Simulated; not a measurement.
The system is KPbO3.

```xyz
5
Lattice="4.3608 0.0000 0.0000 0.0000 4.3608 0.0000 0.0000 0.0000 4.3608" Properties=species:S:1:pos:R:3 pbc="T T T"
Pb    2.1804    2.1804    2.1804
K     0.0000    0.0000    0.0000
O     0.0000    2.1804    2.1804
O     2.1804    0.0000    2.1804
O     2.1804    2.1804    0.0000
```

The cell comes from a database or a generator and needn't be the stable form of this composition.

```yaml
Program: an electronic-structure code
Task: relaxation of cell and atoms
Functional: r2SCAN
Potentials_or_basis: built-in PAW
Cutoff: "500 eV (not typed: the program's choice for these potentials)"
k_mesh: 6 × 6 × 6
Occupations: fermi-dirac, width 0.05 eV
Spin: no spin polarisation
```

At the start: volume 16.59 Å³/atom.

Task: How do energy, volume and symmetry change on relaxing?

Result: It ends after 4 steps and the volume is 15.51 Å³/atom (-6.5 %); space group Pm-3m (No. 221, to 0.05 Å).

The path:
```csv
step,energy change (eV),largest force (eV/Å),volume (Å³)
1,0.0000,0.0000,82.93
2,-0.0971,0.0000,77.50
3,-0.0971,0.0000,77.56
4,-0.0952,0.0000,77.56
```

Final structure:
```yaml
crystal:
  lattice:
    - [4.26468, 0.00000, 0.00000]
    - [0.00000, 4.26468, 0.00000]
    - [0.00000, 0.00000, 4.26468]
  atoms:
    - { symbol: Pb, position: [0.50000, 0.50000, 0.50000] }
    - { symbol: K, position: [0.00000, 0.00000, 0.00000] }
    - { symbol: O, position: [0.00000, 0.50000, 0.50000] }
    - { symbol: O, position: [0.50000, 0.00000, 0.50000] }
    - { symbol: O, position: [0.50000, 0.50000, 0.00000] }
```

Caveat: the plane-wave basis is chosen anew once the cell has moved, so the energies of steps on either side of that aren't comparable; an odd number of electrons without spin polarisation forces a metal; a magnetic or distorted state may lie lower; the PAW data sets come from PBE, with cores solved anew for the run's functional, which leaves a small shift of forces and pressure.

The r2SCAN cell relaxation behind this (5 atoms in its input) took 28 s (wall time) on 2 threads of Intel Xeon at 2.5 GHz (Skylake/Cascade Lake), with a peak memory of 0.58 GiB. Command: `dft run input.yaml --threads 2 --pin off --max-ram 5632MiB --backend cpu --events-out ev --progress --plain --runs-dir out`. The host was shared, so the time is rough. The program was a development build.
